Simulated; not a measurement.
Program: an electronic-structure code.

input.yaml

```yaml
accuracy: low
crystal:
  lattice:
    - [4.019681, 0.0, 0.0]
    - [0.0, 2.012217, 15.43181]
    - [0.0, -2.012217, 15.43181]
  atoms:
    - { symbol: K, position: [0.05530569, 0.73858301, 0.79673324] }
    - { symbol: Ca, position: [-0.07268744, 0.97253325, 0.88020532] }
    - { symbol: Ca, position: [-0.04991057, 0.05762546, 0.10474653] }
    - { symbol: Ta, position: [0.50587942, 0.60552791, 0.67566523] }
    - { symbol: Ta, position: [0.52651329, 0.36641361, 0.34859076] }
    - { symbol: Ta, position: [0.49747655, 0.54146603, 0.45725575] }
    - { symbol: O, position: [0.007113, 0.62668851, 0.62469912] }
    - { symbol: O, position: [-0.0221554, 0.24938256, 0.47251531] }
    - { symbol: O, position: [0.47103318, 0.79992664, 0.947329] }
    - { symbol: O, position: [0.41314643, 0.15730141, 0.10083707] }
    - { symbol: O, position: [0.49669574, 0.71481715, 0.68515575] }
    - { symbol: O, position: [0.55168027, 0.28197204, 0.31445005] }
    - { symbol: O, position: [0.51692537, 0.61385448, 0.51063618] }
    - { symbol: O, position: [0.48817625, 0.37915144, 0.50367476] }
    - { symbol: O, position: [-0.00544489, 0.46963551, 0.53028635] }
    - { symbol: O, position: [0.4169662, 1.02869446, 0.96371785] }
basis:
  ecutwfc: 420.0
kpoints:
  mp_grid: { grid: [2, 2, 2] }
hamiltonian:
  xc: pbe
scf:
  occupations: { method: fermi_dirac, width: 0.05 }
  lower_state_search: "off"
  max_iter: 61
md:
  timestep: 1.5
  n_steps: 25
  ensemble: nvt_langevin
  temperature: 1560.0
  initial_velocities: maxwell_boltzmann
  seed: 792690
  temperature_schedule: [{ n_steps: 500, end_temperature: 100.0 }]
```

Launched with:

```bash
$ dft run input.yaml --threads 1 --pin off --max-ram 3072MiB --backend cpu --events-out ev --progress --plain --runs-dir out
```

Question: What does the program answer?

Answer: The program refused the input.

```
Error: invalid value for `md.temperature_schedule`: takes 500 steps (the sum of its n_steps), more than the run's md.n_steps: 25 — raise that, or shorten the schedule
```

The PBE dynamics run behind this (16 atoms in its input) lasted 0.33 s of wall time on one thread of AMD EPYC (Zen 3), with a peak memory of 0.11 GiB. The host was shared, so the time is rough. The program was a development build.
